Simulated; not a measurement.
# C5H6F2: a spread of methods and bases, part 2 of 2

Gaussian basis; the settings change from run to run. The steps go on from the part before.

### Step 7. r2SCAN0/def2-TZVPP

Input file in.yaml:

```yaml
crystal:
  periodic: [false, false, false]
  atoms:
    - {symbol: F, position_ang: [-1.766103, -1.024149, 1.652056]}
    - {symbol: C, position_ang: [-0.803282, -0.580935, 0.849938]}
    - {symbol: C, position_ang: [0.433747, -1.047722, 0.773599]}
    - {symbol: C, position_ang: [1.228278, -0.262941, -0.221773]}
    - {symbol: C, position_ang: [0.171201, 0.616515, -0.917668]}
    - {symbol: C, position_ang: [-1.065970, 0.592320, -0.029145]}
    - {symbol: F, position_ang: [-1.158061, 1.747752, 0.748453]}
    - {symbol: H, position_ang: [0.826376, -1.862645, 1.367592]}
    - {symbol: H, position_ang: [1.999446, 0.332397, 0.278711]}
    - {symbol: H, position_ang: [1.747923, -0.907173, -0.935974]}
    - {symbol: H, position_ang: [0.496738, 1.644289, -1.080602]}
    - {symbol: H, position_ang: [-0.081557, 0.191599, -1.891037]}
    - {symbol: H, position_ang: [-2.008237, 0.525893, -0.579452]}
basis:
  gaussian: {orbitals: def2-TZVPP}
hamiltonian: {xc: {name: r2SCAN0}}
output: {forces: true}
```

Started as:

```console
dft run in.yaml --threads 4 --pin off --events-out ev --progress --plain --max-ram 11315MiB
```

What it wrote:

```text
Functional definition: r2SCAN0
  name "r2SCAN0"
  cite "Bursch, Neugebauer, Ehlert & Grimme, J. Chem. Phys. 156, 134105 (2022) doi:10.1063/5.0086040"
  cite "Furness, Kaplan, Ning, Perdew & Sun, J. Phys. Chem. Lett. 11, 8208 (2020) doi:10.1021/acs.jpclett.0c02405"
  cite "Furness, Kaplan, Ning, Perdew & Sun, J. Phys. Chem. Lett. 11, 9248 (2020) doi:10.1021/acs.jpclett.0c03077"
  parent r2scan
  parameter a = 0.25
  parameter k0 = 0.174
  parameter k1 = 0.065
  parameter a1 = 4.9479
  exchange = (1 - a)*r2scan_x(k0 = k0, k1 = k1, a1 = a1) + a*exact_x
  correlation = r2scan_c
1566 factors; their error is unknown
mean field evaluation 1: about -10706.3402 eV, gradient 5.8e1 eV
mean field evaluation 2: about -10704.5106 eV, gradient 6.2e1 eV
mean field evaluation 4: about -10713.6146 eV, gradient 4.2e0 eV
mean field evaluation 8: about -10713.6510 eV, gradient 5.6e-2 eV
mean field evaluation 16: about -10713.6510 eV, gradient 3.8e-4 eV
mean field -10713.65097583 eV, -393.7194113884 hartree, gradient 3.3e-5 eV, S^2 0.000000; 0 other end points of the search recorded, 0 dependent functions left out
the calculation of the forces begins
reference -10713.65098455 eV, -393.7194117089 hartree; 27, 27 occupied and 274, 274 virtual orbitals, 1566 factors
Total energy: -10713.65098455 eV, -393.7194117089 hartree
Atom 0 at    -1.766103    -1.024149     1.652056 Å, force     0.155477     0.085552    -0.126091 eV/Å
Atom 1 at    -0.803282    -0.580935     0.849938 Å, force     0.130579    -0.060634     0.021959 eV/Å
Atom 2 at     0.433747    -1.047722     0.773599 Å, force    -0.164570    -0.010824     0.074557 eV/Å
Atom 3 at     1.228278    -0.262941    -0.221773 Å, force     0.124495    -0.007787     0.000300 eV/Å
Atom 4 at     0.171201     0.616515    -0.917668 Å, force    -0.010978     0.085933    -0.108104 eV/Å
Atom 5 at    -1.065970     0.592320    -0.029145 Å, force    -0.109728    -0.003254    -0.019124 eV/Å
Atom 6 at    -1.158061     1.747752     0.748453 Å, force     0.026503    -0.157804    -0.091299 eV/Å
Atom 7 at     0.826376    -1.862645     1.367592 Å, force    -0.072614     0.135829    -0.097080 eV/Å
Atom 8 at     1.999446     0.332397     0.278711 Å, force    -0.126000    -0.094301    -0.076939 eV/Å
Atom 9 at     1.747923    -0.907173    -0.935974 Å, force    -0.087710     0.103099     0.115089 eV/Å
Atom 10 at     0.496738     1.644289    -1.080602 Å, force    -0.056646    -0.165296     0.032370 eV/Å
Atom 11 at    -0.081557     0.191599    -1.891037 Å, force     0.035768     0.062894     0.165906 eV/Å
Atom 12 at    -2.008237     0.525893    -0.579452 Å, force     0.155423     0.026591     0.108457 eV/Å
Dipole moment:     0.343426    -0.202114    -0.414640 e Å
```

Wall time 4.5 s (4 threads of Intel Xeon 6975P-C, shared host); peak memory 1.1 GiB.

Largest force 0.218 eV/Å, dipole 2.76 D.

### Step 8. CAM-B3LYP/def2-TZVPD

Options: unrestricted orbitals, D3(BJ) dispersion.

in.yaml, as its differences from that of step 7:

```diff
@@ -17,4 +17,4 @@
 basis:
-  gaussian: {orbitals: def2-TZVPP}
-hamiltonian: {xc: {name: r2SCAN0}}
-output: {forces: true}
+  gaussian: {orbitals: def2-TZVPD}
+magnetization: {spin_polarized: true, initial_magnetization: 0}
+hamiltonian: {xc: {name: CAM-B3LYP}, dispersion: d3bj}
```

Same command.

What it wrote:

```text
Functional definition: CAM-B3LYP
  name "CAM-B3LYP"
  cite "Yanai, Tew & Handy, Chem. Phys. Lett. 393, 51 (2004) doi:10.1016/j.cplett.2004.06.011"
  cite "Iikura, Tsuneda, Yanai & Hirao, J. Chem. Phys. 115, 3540 (2001) doi:10.1063/1.1383587"
  cite "Becke, Phys. Rev. A 38, 3098 (1988) doi:10.1103/PhysRevA.38.3098"
  cite "Lee, Yang & Parr, Phys. Rev. B 37, 785 (1988) doi:10.1103/PhysRevB.37.785"
  cite "Vosko, Wilk & Nusair, Can. J. Phys. 58, 1200 (1980) doi:10.1139/p80-159"
  parameter alpha = 0.19
  parameter beta = 0.46
  parameter omega = 0.33/bohr
  parameter ac = 0.81
  # Exact exchange under (alpha + beta erf(omega r))/r, Becke's under what is left of 1/r.
  exchange = (1 - alpha - beta)*b88_x + beta*b88_x_sr(omega) + alpha*exact_x + beta*exact_x_lr(omega)
  correlation = (1 - ac)*vwn5_c + ac*lyp_c
1570 factors; their error is unknown
628 factors; integrals over basis functions are off by at most 3.3e-5 eV
mean field evaluation 1: about -10709.8574 eV, gradient 3.9e1 eV
mean field evaluation 2: about -10710.5912 eV, gradient 3.7e1 eV
mean field evaluation 4: about -10716.1480 eV, gradient 2.4e0 eV
mean field evaluation 8: about -10716.1671 eV, gradient 1.2e-1 eV
mean field evaluation 16: about -10716.1389 eV, gradient 8.2e-3 eV
mean field -10716.13889785 eV, -393.8108408361 hartree, gradient 4.6e-5 eV, S^2 0.000000; 0 other end points of the search recorded, 0 dependent functions left out
reference -10716.13905449 eV, -393.8108465927 hartree; 27, 27 occupied and 292, 292 virtual orbitals, 1570 factors
Total energy: -10716.35040427 eV, -393.8186135538 hartree
```

Wall time 7.5 s (4 threads of Intel Xeon 6975P-C, shared host); peak memory 1.7 GiB.

⟨S²⟩ 0.000.

### Step 9. PBE0-DH/aug-pcseg-2

Options: atoms shaken by 0.08 Å, a point charge of 0.50 e beside it, high accuracy.

Input file in.yaml:

```yaml
crystal:
  periodic: [false, false, false]
  atoms:
    - {symbol: F, position_ang: [-1.918830, -0.952223, 1.710433]}
    - {symbol: C, position_ang: [-0.726881, -0.541680, 0.976949]}
    - {symbol: C, position_ang: [0.260249, -0.967923, 0.726491]}
    - {symbol: C, position_ang: [1.265570, -0.328032, -0.268733]}
    - {symbol: C, position_ang: [0.168469, 0.486607, -0.796418]}
    - {symbol: C, position_ang: [-1.110767, 0.725210, 0.179765]}
    - {symbol: F, position_ang: [-1.186027, 1.788548, 0.838002]}
    - {symbol: H, position_ang: [0.756091, -1.841555, 1.272035]}
    - {symbol: H, position_ang: [2.076249, 0.270052, 0.324795]}
    - {symbol: H, position_ang: [1.802429, -0.979288, -0.969153]}
    - {symbol: H, position_ang: [0.484991, 1.593962, -1.062532]}
    - {symbol: H, position_ang: [-0.062370, 0.273707, -1.820790]}
    - {symbol: H, position_ang: [-2.163133, 0.565357, -0.780480]}
basis:
  gaussian: {orbitals: aug-pcseg-2, point_charges: [{charge: 0.50, position_ang: [5.728, 0.958, -0.610]}]}
hamiltonian: {xc: {name: PBE0-DH}}
accuracy: high
output: {forces: true}
```

Launched as before.

What it wrote:

```text
Functional definition: PBE0-DH
  name "PBE0-DH"
  cite "Brémond & Adamo, J. Chem. Phys. 135, 024106 (2011) doi:10.1063/1.3604569"
  cite "Perdew, Burke & Ernzerhof, Phys. Rev. Lett. 77, 3865 (1996) doi:10.1103/PhysRevLett.77.3865"
  parameter a = 1/2
  parameter c = 1/8
  exchange = (1 - a)*pbe_x + a*exact_x
  correlation = (1 - c)*pbe_c + c*(mp2_os + mp2_ss)
6828 factors; integrals over basis functions are off by at most 3.2e-9 eV
mean field evaluation 1: about -10688.3703 eV, gradient 6.3e1 eV
mean field evaluation 2: about -10688.5298 eV, gradient 6.3e1 eV
mean field evaluation 4: about -10697.2045 eV, gradient 8.5e0 eV
mean field evaluation 8: about -10697.3377 eV, gradient 1.9e-1 eV
mean field evaluation 16: about -10697.3378 eV, gradient 1.3e-4 eV
mean field -10697.33779486 eV, -393.1199130452 hartree, gradient 4.2e-8 eV, S^2 0.000000; 0 other end points of the search recorded, 1 dependent functions left out
7 core orbitals not correlated: weight in the atoms' cores, before any rotation towards them, 1.000 or more for the frozen orbitals, at most 0.000 for the correlated occupied ones
reference -10697.33779921 eV, -393.1199132050 hartree; 20, 20 occupied and 432, 432 virtual orbitals, 6828 factors
second order -43.28686764 eV of doubles, -0.00000000 eV of singles
the calculation of the forces begins
Total energy: -10702.74865767 eV, -393.3187585856 hartree
Atom 0 at    -1.918830    -0.952223     1.710433 Å, force     3.562740     0.090052    -0.759217 eV/Å
Atom 1 at    -0.726881    -0.541680     0.976949 Å, force   -26.071517    10.838893     4.528089 eV/Å
Atom 2 at     0.260249    -0.967923     0.726491 Å, force    24.803694   -13.442623    -2.162977 eV/Å
Atom 3 at     1.265570    -0.328032    -0.268733 Å, force    -0.385097     0.755244     2.999020 eV/Å
Atom 4 at     0.168469     0.486607    -0.796418 Å, force    -0.198779     7.511693    -2.687232 eV/Å
Atom 5 at    -1.110767     0.725210     0.179765 Å, force     0.164029    -6.732137    -6.747971 eV/Å
Atom 6 at    -1.186027     1.788548     0.838002 Å, force    -0.188483     3.458750     1.894812 eV/Å
Atom 7 at     0.756091    -1.841555     1.272035 Å, force    -1.327695     0.846725    -0.703394 eV/Å
Atom 8 at     2.076249     0.270052     0.324795 Å, force    -1.557512    -1.091350    -0.966705 eV/Å
Atom 9 at     1.802429    -0.979288    -0.969153 Å, force    -0.711416    -0.085225     0.364132 eV/Å
Atom 10 at     0.484991     1.593962    -1.062532 Å, force    -0.136622    -1.671639     0.764337 eV/Å
Atom 11 at    -0.062370     0.273707    -1.820790 Å, force    -0.894353    -1.010722    -0.199418 eV/Å
Atom 12 at    -2.163133     0.565357    -0.780480 Å, force     2.927653     0.520788     3.675206 eV/Å
Dipole moment:     0.399543    -0.115453    -0.358693 e Å
```

Wall time 2.5 min (4 threads of Intel Xeon 6975P-C, shared host); peak memory 7.7 GiB.

Largest force 28.596 eV/Å, dipole 2.64 D.

### Step 10. rPW86-PBE/6-31G

Options: D4 dispersion, the search for lower states set to off.

Input file in.yaml:

```yaml
crystal:
  periodic: [false, false, false]
  atoms:
    - {symbol: F, position_ang: [-1.766103, -1.024149, 1.652056]}
    - {symbol: C, position_ang: [-0.803282, -0.580935, 0.849938]}
    - {symbol: C, position_ang: [0.433747, -1.047722, 0.773599]}
    - {symbol: C, position_ang: [1.228278, -0.262941, -0.221773]}
    - {symbol: C, position_ang: [0.171201, 0.616515, -0.917668]}
    - {symbol: C, position_ang: [-1.065970, 0.592320, -0.029145]}
    - {symbol: F, position_ang: [-1.158061, 1.747752, 0.748453]}
    - {symbol: H, position_ang: [0.826376, -1.862645, 1.367592]}
    - {symbol: H, position_ang: [1.999446, 0.332397, 0.278711]}
    - {symbol: H, position_ang: [1.747923, -0.907173, -0.935974]}
    - {symbol: H, position_ang: [0.496738, 1.644289, -1.080602]}
    - {symbol: H, position_ang: [-0.081557, 0.191599, -1.891037]}
    - {symbol: H, position_ang: [-2.008237, 0.525893, -0.579452]}
basis:
  gaussian: {orbitals: 6-31G}
hamiltonian: {xc: {name: rPW86-PBE}, dispersion: d4}
scf: {lower_state_search: off}
output: {forces: true}
```

The command is unchanged.

What it wrote:

```text
Functional definition: rPW86-PBE
  name "rPW86-PBE"
  cite "Murray, Lee & Langreth, J. Chem. Theory Comput. 5, 2754 (2009) doi:10.1021/ct900365q"
  cite "Perdew, Burke & Ernzerhof, Phys. Rev. Lett. 77, 3865 (1996) doi:10.1103/PhysRevLett.77.3865"
  parent pbe
  exchange = rpw86_x
  correlation = pbe_c
these checks for a lower state are left out or cut short: stability, starts, cluster_reference, orbital_swaps, neighbouring_geometries, increment
977 factors; integrals over basis functions are off by at most 1.9e-4 eV
mean field evaluation 1: about -10725.5491 eV, gradient 5.8e1 eV
mean field evaluation 2: about -10714.3951 eV, gradient 8.5e1 eV
mean field evaluation 4: about -10733.7954 eV, gradient 6.2e0 eV
mean field evaluation 8: about -10733.8594 eV, gradient 4.1e-1 eV
mean field evaluation 16: about -10733.8598 eV, gradient 6.2e-5 eV
mean field -10733.85980639 eV, -394.4620722134 hartree, gradient 7.5e-6 eV, S^2 0.000000; 0 other end points of the search recorded, 0 dependent functions left out
the calculation of the forces begins
reference -10733.85988031 eV, -394.4620749298 hartree; 27, 27 occupied and 48, 48 virtual orbitals, 977 factors
Total energy: -10734.17761785 eV, -394.4737515689 hartree
Atom 0 at    -1.766103    -1.024149     1.652056 Å, force    -2.090553    -0.973839     1.752068 eV/Å
Atom 1 at    -0.803282    -0.580935     0.849938 Å, force     0.756895     0.772797    -1.248488 eV/Å
Atom 2 at     0.433747    -1.047722     0.773599 Å, force     0.822253    -0.648995     0.270235 eV/Å
Atom 3 at     1.228278    -0.262941    -0.221773 Å, force     0.510357    -0.113899    -0.061566 eV/Å
Atom 4 at     0.171201     0.616515    -0.917668 Å, force     0.033952     0.246526    -0.482786 eV/Å
Atom 5 at    -1.065970     0.592320    -0.029145 Å, force    -0.244713    -1.343609    -1.064946 eV/Å
Atom 6 at    -1.158061     1.747752     0.748453 Å, force    -0.170463     2.135486     1.400480 eV/Å
Atom 7 at     0.826376    -1.862645     1.367592 Å, force     0.123169    -0.146521     0.096273 eV/Å
Atom 8 at     1.999446     0.332397     0.278711 Å, force     0.249350     0.179884     0.113539 eV/Å
Atom 9 at     1.747923    -0.907173    -0.935974 Å, force     0.188980    -0.164045    -0.205664 eV/Å
Atom 10 at     0.496738     1.644289    -1.080602 Å, force     0.089355     0.269998    -0.061990 eV/Å
Atom 11 at    -0.081557     0.191599    -1.891037 Å, force    -0.038120    -0.109151    -0.303420 eV/Å
Atom 12 at    -2.008237     0.525893    -0.579452 Å, force    -0.230460    -0.104631    -0.203736 eV/Å
Dipole moment:     0.327799    -0.202913    -0.397360 e Å
Checks for a lower state left out: stability, starts, cluster_reference, orbital_swaps, neighbouring_geometries, increment
```

Run time: 1 s. Hardware: 4 threads of Intel Xeon 6975P-C, shared host.

Largest force 2.896 eV/Å, dipole 2.66 D.

### Step 11. The runs in one table

```tsv
level	charge	multiplicity	geometry	functions	energy (eV)	time
PBE0/cc-pVTZ	0	1	shaken	294	-10704.623	17 s
PBE0/aug-cc-pVDZ	0	1	relaxed	215	-10706.095	7.5 s
wB97M-V/cc-pVDZ	0	1	scaled	128	-10708.433	17 s
r2SCAN/def2-TZVPP	-1	2	relaxed	301	-10712.989	26 s
wB97/6-31G	0	1	shaken	75	-10710.056	6 s
r2SCAN0/def2-TZVPP	0	1	relaxed	301	-10713.651	4.5 s
CAM-B3LYP/def2-TZVPD	0	1	relaxed	319	-10716.350	7.5 s
PBE0-DH/aug-pcseg-2	0	1	shaken, point charge	460	-10702.749	2.5 min
rPW86-PBE/6-31G	0	1	relaxed	75	-10734.178	1 s
```

### Step 12. Results

This closing draws on all 2 parts.

```
                                         quantity                         value
                                             runs                             9
                                         quickest          rPW86-PBE/6-31G, 1 s
                                          slowest  PBE0-DH/aug-pcseg-2, 2.5 min
spread of total energies, same state and geometry                       28.1 eV
                  dipole, same state and geometry                2.66 to 2.76 D
```

Run time spans a factor of 152, from rPW86-PBE/6-31G to PBE0-DH/aug-pcseg-2. The jobs differ in tasks and options as well as level. The totals spread over 28 eV; they can't be compared across methods or bases. At the PBE0-D4/def2-TZVP geometry and in the same state, the sound runs without point charges leave forces up to 2.90 eV/Å (rPW86-PBE/6-31G), against 24.1 eV/Å where the atoms were moved.
